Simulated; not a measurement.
# ClH₄NOSn: a spread of methods and bases, part 2 of 2

Gaussian basis; the settings change from run to run. Earlier steps stand in the parts before.

## (6) r2SCAN0/def2-TZVPD

File in.yaml:

```yaml
crystal:
  periodic: [false, false, false]
  atoms:
    - {symbol: N, position_ang: [-0.433720, 1.502189, 0.232881]}
    - {symbol: Sn, position_ang: [0.191719, -0.388128, 0.379758]}
    - {symbol: O, position_ang: [1.485692, -0.564916, -1.065700]}
    - {symbol: Cl, position_ang: [-1.454762, -1.978603, -0.124134]}
    - {symbol: H, position_ang: [-1.180472, 1.754378, 0.866675]}
    - {symbol: H, position_ang: [-0.707142, 1.758012, -0.707333]}
    - {symbol: H, position_ang: [0.814936, -0.753815, 1.913798]}
    - {symbol: H, position_ang: [1.375951, -1.386318, -1.551845]}
basis:
  gaussian: {orbitals: def2-TZVPD}
hamiltonian: {xc: {name: r2SCAN0}}
```

Launch:

```bash
> dft run in.yaml --threads 4 --pin off --events-out ev --progress --plain --max-ram 10444MiB
```

What it wrote:

```text
Functional definition: r2SCAN0
  name "r2SCAN0"
  cite "Bursch, Neugebauer, Ehlert & Grimme, J. Chem. Phys. 156, 134105 (2022) doi:10.1063/5.0086040"
  cite "Furness, Kaplan, Ning, Perdew & Sun, J. Phys. Chem. Lett. 11, 8208 (2020) doi:10.1021/acs.jpclett.0c02405"
  cite "Furness, Kaplan, Ning, Perdew & Sun, J. Phys. Chem. Lett. 11, 9248 (2020) doi:10.1021/acs.jpclett.0c03077"
  parent r2scan
  parameter a = 0.25
  parameter k0 = 0.174
  parameter k1 = 0.065
  parameter a1 = 4.9479
  exchange = (1 - a)*r2scan_x(k0 = k0, k1 = k1, a1 = a1) + a*exact_x
  correlation = r2scan_c
1363 factors; their error is unknown
mean field evaluation 1: about -21947.7884 eV, gradient 7.8e1 eV
mean field evaluation 2: about -21922.0483 eV, gradient 1.3e2 eV
mean field evaluation 4: about -21958.2716 eV, gradient 6.9e0 eV
mean field evaluation 8: about -21958.3614 eV, gradient 1.6e-1 eV
mean field evaluation 16: about -21958.4601 eV, gradient 1.1e-4 eV
mean field -21958.46008162 eV, -806.9585240207 hartree, gradient 3.5e-5 eV, S^2 0.000000; 0 other end points of the search recorded, 0 dependent functions left out
reference -21958.46010182 eV, -806.9585247632 hartree; 29, 29 occupied and 186, 186 virtual orbitals, 1363 factors
Total energy: -21958.46010182 eV, -806.9585247632 hartree
```

Wall time 4 s (4 threads, shared host); peak memory 0.47 GiB.

## (7) BLYP/def2-SVPD

This run has a grid of angular degree 47, D3(BJ) dispersion, the search for lower states set to off.

in.yaml: that of step 6 with these lines changed.

```diff
@@ -12,3 +12,5 @@
 basis:
-  gaussian: {orbitals: def2-TZVPD}
-hamiltonian: {xc: {name: r2SCAN0}}
+  gaussian: {orbitals: def2-SVPD, final_grid: {core_spheres: 20, valence_spheres: 16, degree: 47}}
+hamiltonian: {xc: {name: BLYP}, dispersion: d3bj}
+scf: {lower_state_search: off}
+output: {forces: true}
```

The command is unchanged.

What it wrote:

```text
Functional definition: BLYP
  name "BLYP"
  cite "Becke, Phys. Rev. A 38, 3098 (1988) doi:10.1103/PhysRevA.38.3098"
  cite "Lee, Yang & Parr, Phys. Rev. B 37, 785 (1988) doi:10.1103/PhysRevB.37.785"
  parameter beta = 0.0042
  parameter a = 0.04918
  parameter b = 0.132
  parameter c = 0.2533
  parameter d = 0.349
  exchange = b88_x(beta = beta)
  correlation = lyp_c(a = a, b = b, c = c, d = d)
these checks for a lower state are left out or cut short: stability, starts, cluster_reference, orbital_swaps, neighbouring_geometries, increment
1245 factors; their error is unknown
mean field evaluation 1: about -21932.3799 eV, gradient 9.3e1 eV
mean field evaluation 2: about -21794.7302 eV, gradient 2.3e2 eV
mean field evaluation 4: about -21947.2489 eV, gradient 2.9e1 eV
mean field evaluation 8: about -21949.1643 eV, gradient 2.6e-1 eV
mean field evaluation 16: about -21949.1308 eV, gradient 3.9e-4 eV
mean field -21949.13077981 eV, -806.6156785028 hartree, gradient 2.1e-6 eV, S^2 0.000000; 0 other end points of the search recorded, 0 dependent functions left out
the calculation of the forces begins
reference -21949.13115359 eV, -806.6156922389 hartree; 29, 29 occupied and 105, 105 virtual orbitals, 1245 factors
Total energy: -21949.50436482 eV, -806.6294074986 hartree
Atom 0 at    -0.433720     1.502189     0.232881 Å, force     0.193430     0.707163     0.073506 eV/Å
Atom 1 at     0.191719    -0.388128     0.379758 Å, force    -0.017496    -0.123523     1.172135 eV/Å
Atom 2 at     1.485692    -0.564916    -1.065700 Å, force     1.057202     0.465265    -0.747233 eV/Å
Atom 3 at    -1.454762    -1.978603    -0.124134 Å, force    -0.799676    -0.787926    -0.233840 eV/Å
Atom 4 at    -1.180472     1.754378     0.866675 Å, force    -0.409657     0.209090     0.375027 eV/Å
Atom 5 at    -0.707142     1.758012    -0.707333 Å, force    -0.144398     0.200815    -0.539797 eV/Å
Atom 6 at     0.814936    -0.753815     1.913798 Å, force     0.136322    -0.060075     0.322889 eV/Å
Atom 7 at     1.375951    -1.386318    -1.551845 Å, force    -0.015727    -0.610809    -0.422686 eV/Å
Dipole moment:    -0.093998     0.157233     0.179547 e Å
Checks for a lower state left out: stability, starts, cluster_reference, orbital_swaps, neighbouring_geometries, increment
```

It took 2.1 s on 4 threads, shared host.

Largest force 1.376 eV/Å, dipole 1.23 D.

## (8) wB97X-V/def2-TZVPD

Options: atoms shaken by 0.15 Å.

File in.yaml:

```yaml
crystal:
  periodic: [false, false, false]
  atoms:
    - {symbol: N, position_ang: [-0.587192, 1.530125, 0.475297]}
    - {symbol: Sn, position_ang: [0.138530, -0.219534, 0.542388]}
    - {symbol: O, position_ang: [1.321810, -0.322491, -0.921112]}
    - {symbol: Cl, position_ang: [-1.398463, -1.962026, -0.326416]}
    - {symbol: H, position_ang: [-1.095931, 1.641091, 0.935717]}
    - {symbol: H, position_ang: [-0.650005, 1.722673, -0.534835]}
    - {symbol: H, position_ang: [0.850828, -0.579585, 1.827675]}
    - {symbol: H, position_ang: [1.201868, -1.578160, -1.532658]}
basis:
  gaussian: {orbitals: def2-TZVPD}
hamiltonian: {xc: {name: wB97X-V}}
output: {forces: true}
```

Same command.

What it wrote:

```text
Functional definition: wB97X-V
  name "wB97X-V"
  cite "Mardirossian & Head-Gordon, Phys. Chem. Chem. Phys. 16, 9904 (2014) doi:10.1039/C3CP54374A"
  cite "Becke, J. Chem. Phys. 107, 8554 (1997) doi:10.1063/1.475007"
  cite "Vydrov & Van Voorhis, J. Chem. Phys. 133, 244103 (2010) doi:10.1063/1.3521275"
  parameter omega = 0.3/bohr
  parameter cx = 0.167
  parameter cx1 = 0.603
  parameter cx2 = 1.194
  parameter css0 = 0.556
  parameter css1 = -0.257
  parameter cos0 = 1.219
  parameter cos1 = -1.850
  parameter b = 6.0
  parameter c = 0.01
  exchange = spin_sum(e_x_unif_sr(omega)*poly(b97_u_x, 1 - cx, cx1, cx2)) + cx*exact_x_sr(omega) + exact_x_lr(omega)
  correlation = spin_sum(e_c_pw_same_spin*poly(b97_u_same, css0, css1))
      + integral(e_c_pw_opposite_spin*poly(b97_u_opposite, cos0, cos1)) + vv10(b, c)
1320 factors; their error is unknown
402 factors; integrals over basis functions are off by at most 4.0e-5 eV
mean field evaluation 1: about -21937.5091 eV, gradient 8.0e1 eV
mean field evaluation 2: about -21930.4428 eV, gradient 1.0e2 eV
mean field evaluation 4: about -21948.8645 eV, gradient 5.5e0 eV
mean field evaluation 8: about -21948.9230 eV, gradient 8.3e-2 eV
mean field evaluation 16: about -21948.9813 eV, gradient 2.1e-4 eV
mean field -21948.98130032 eV, -806.6101852329 hartree, gradient 8.2e-5 eV, S^2 0.000000; 0 other end points of the search recorded, 0 dependent functions left out
the calculation of the forces begins
reference -21948.98129699 eV, -806.6101851105 hartree; 29, 29 occupied and 186, 186 virtual orbitals, 1320 factors
Total energy: -21948.98129699 eV, -806.6101851105 hartree
Atom 0 at    -0.587192     1.530125     0.475297 Å, force    31.878922    -6.315201   -29.857512 eV/Å
Atom 1 at     0.138530    -0.219534     0.542388 Å, force    -1.913531    -2.487724    -2.294426 eV/Å
Atom 2 at     1.321810    -0.322491    -0.921112 Å, force     0.913713    -5.396038    -4.346712 eV/Å
Atom 3 at    -1.398463    -1.962026    -0.326416 Å, force     0.611402     0.834627     0.695828 eV/Å
Atom 4 at    -1.095931     1.641091     0.935717 Å, force   -32.616652     8.196707    28.215082 eV/Å
Atom 5 at    -0.650005     1.722673    -0.534835 Å, force    -0.743036     0.675911     1.242277 eV/Å
Atom 6 at     0.850828    -0.579585     1.827675 Å, force     1.516299    -1.202108     3.452563 eV/Å
Atom 7 at     1.201868    -1.578160    -1.532658 Å, force     0.352883     5.693827     2.892900 eV/Å
Dipole moment:     0.058992     0.217573     0.305118 e Å
```

It took 9 s on 4 threads, shared host; peak memory 0.81 GiB.

Largest force 44.132 eV/Å, dipole 1.82 D.

## (9) LC-wPBE/def2-mTZVPP

Options: high accuracy.

File in.yaml:

```yaml
crystal:
  periodic: [false, false, false]
  atoms:
    - {symbol: N, position_ang: [-0.433720, 1.502189, 0.232881]}
    - {symbol: Sn, position_ang: [0.191719, -0.388128, 0.379758]}
    - {symbol: O, position_ang: [1.485692, -0.564916, -1.065700]}
    - {symbol: Cl, position_ang: [-1.454762, -1.978603, -0.124134]}
    - {symbol: H, position_ang: [-1.180472, 1.754378, 0.866675]}
    - {symbol: H, position_ang: [-0.707142, 1.758012, -0.707333]}
    - {symbol: H, position_ang: [0.814936, -0.753815, 1.913798]}
    - {symbol: H, position_ang: [1.375951, -1.386318, -1.551845]}
basis:
  gaussian: {orbitals: def2-mTZVPP}
hamiltonian: {xc: {name: LC-wPBE}}
accuracy: high
output: {forces: true}
```

Same command.

What it wrote:

```text
Functional definition: LC-wPBE
  name "LC-wPBE"
  cite "Vydrov & Scuseria, J. Chem. Phys. 125, 234109 (2006) doi:10.1063/1.2409292"
  cite "Heyd & Scuseria, J. Chem. Phys. 120, 7274 (2004) doi:10.1063/1.1668634"
  cite "Ernzerhof & Perdew, J. Chem. Phys. 109, 3313 (1998) doi:10.1063/1.476928"
  cite "Perdew, Burke & Ernzerhof, Phys. Rev. Lett. 77, 3865 (1996) doi:10.1103/PhysRevLett.77.3865"
  parent pbe
  parameter omega = 0.4/bohr
  exchange = pbe_x_sr(omega) + exact_x_lr(omega)
  correlation = pbe_c
2663 factors; integrals over basis functions are off by at most 4.9e-9 eV
689 factors; integrals over basis functions are off by at most 2.4e-9 eV
mean field evaluation 1: about -21947.5313 eV, gradient 6.7e1 eV
mean field evaluation 2: about -21945.0798 eV, gradient 7.8e1 eV
mean field evaluation 4: about -21955.3601 eV, gradient 3.1e0 eV
mean field evaluation 8: about -21955.3822 eV, gradient 1.9e-1 eV
mean field evaluation 16: about -21955.3823 eV, gradient 5.9e-5 eV
mean field -21955.38231597 eV, -806.8454182191 hartree, gradient 7.4e-8 eV, S^2 0.000000; 0 other end points of the search recorded, 0 dependent functions left out
the calculation of the forces begins
reference -21955.38231597 eV, -806.8454182191 hartree; 29, 29 occupied and 102, 102 virtual orbitals, 2663 factors
Total energy: -21955.38231597 eV, -806.8454182191 hartree
Atom 0 at    -0.433720     1.502189     0.232881 Å, force    -0.025250    -0.155059     0.005913 eV/Å
Atom 1 at     0.191719    -0.388128     0.379758 Å, force    -0.004826     0.068442     0.282179 eV/Å
Atom 2 at     1.485692    -0.564916    -1.065700 Å, force     0.008923    -0.063466    -0.039368 eV/Å
Atom 3 at    -1.454762    -1.978603    -0.124134 Å, force     0.082041     0.089367     0.031986 eV/Å
Atom 4 at    -1.180472     1.754378     0.866675 Å, force     0.000550     0.027853    -0.011546 eV/Å
Atom 5 at    -0.707142     1.758012    -0.707333 Å, force    -0.001997     0.023493     0.017673 eV/Å
Atom 6 at     0.814936    -0.753815     1.913798 Å, force    -0.113461     0.026393    -0.214862 eV/Å
Atom 7 at     1.375951    -1.386318    -1.551845 Å, force     0.054019    -0.017023    -0.071975 eV/Å
Dipole moment:    -0.093463     0.134536     0.188842 e Å
```

Run time: 7 s. Hardware: 4 threads, shared host; peak memory 0.56 GiB.

Largest force 0.290 eV/Å, dipole 1.20 D.

## (10) The runs in one table

```csv
level,charge,multiplicity,geometry,functions,energy (eV),time
r2SCAN/def2-mTZVPP,1,2,"relaxed, point charge",131,-21952.883,12 s
B2PLYP/x2c-TZVPPall,0,1,relaxed,220,-184222.436,24 s
wB97/def2-TZVPD,0,1,relaxed,215,-21960.777,6.5 s
revPBE/ANO-RCC-VTZP,0,1,shaken,218,-184232.682,6.5 s
r2SCAN0/def2-TZVPD,0,1,relaxed,215,-21958.460,4 s
BLYP/def2-SVPD,0,1,relaxed,134,-21949.504,2.1 s
wB97X-V/def2-TZVPD,0,1,shaken,215,-21948.981,9 s
LC-wPBE/def2-mTZVPP,0,1,relaxed,131,-21955.382,7 s
```

## (11) Outcome

What follows sums up all 2 parts.

```
                                         quantity                      value
                                             runs                          8
                                         quickest      BLYP/def2-SVPD, 2.1 s
                                          slowest  B2PLYP/x2c-TZVPPall, 24 s
spread of total energies, same state and geometry                162272.9 eV
                  dipole, same state and geometry             1.13 to 1.23 D
```

Run time spans a factor of 11, from BLYP/def2-SVPD to B2PLYP/x2c-TZVPPall. The jobs differ in tasks and options as well as level. Total energies at one charge and spin differ by 162273 eV between levels, so only differences within one level mean anything. Some of these runs are scalar-relativistic and others not, which shifts the totals of all-electron atoms past neon by eV; core potentials, where a basis has them, take the core out of the total altogether. At the PBE0-D4/def2-TZVP geometry and in the same state, runs without warnings or point charges leave forces up to 1.38 eV/Å (BLYP/def2-SVPD), against 44.1 eV/Å where the atoms were moved. At that geometry and state the dipole changes by 9 % between the lowest and highest value.
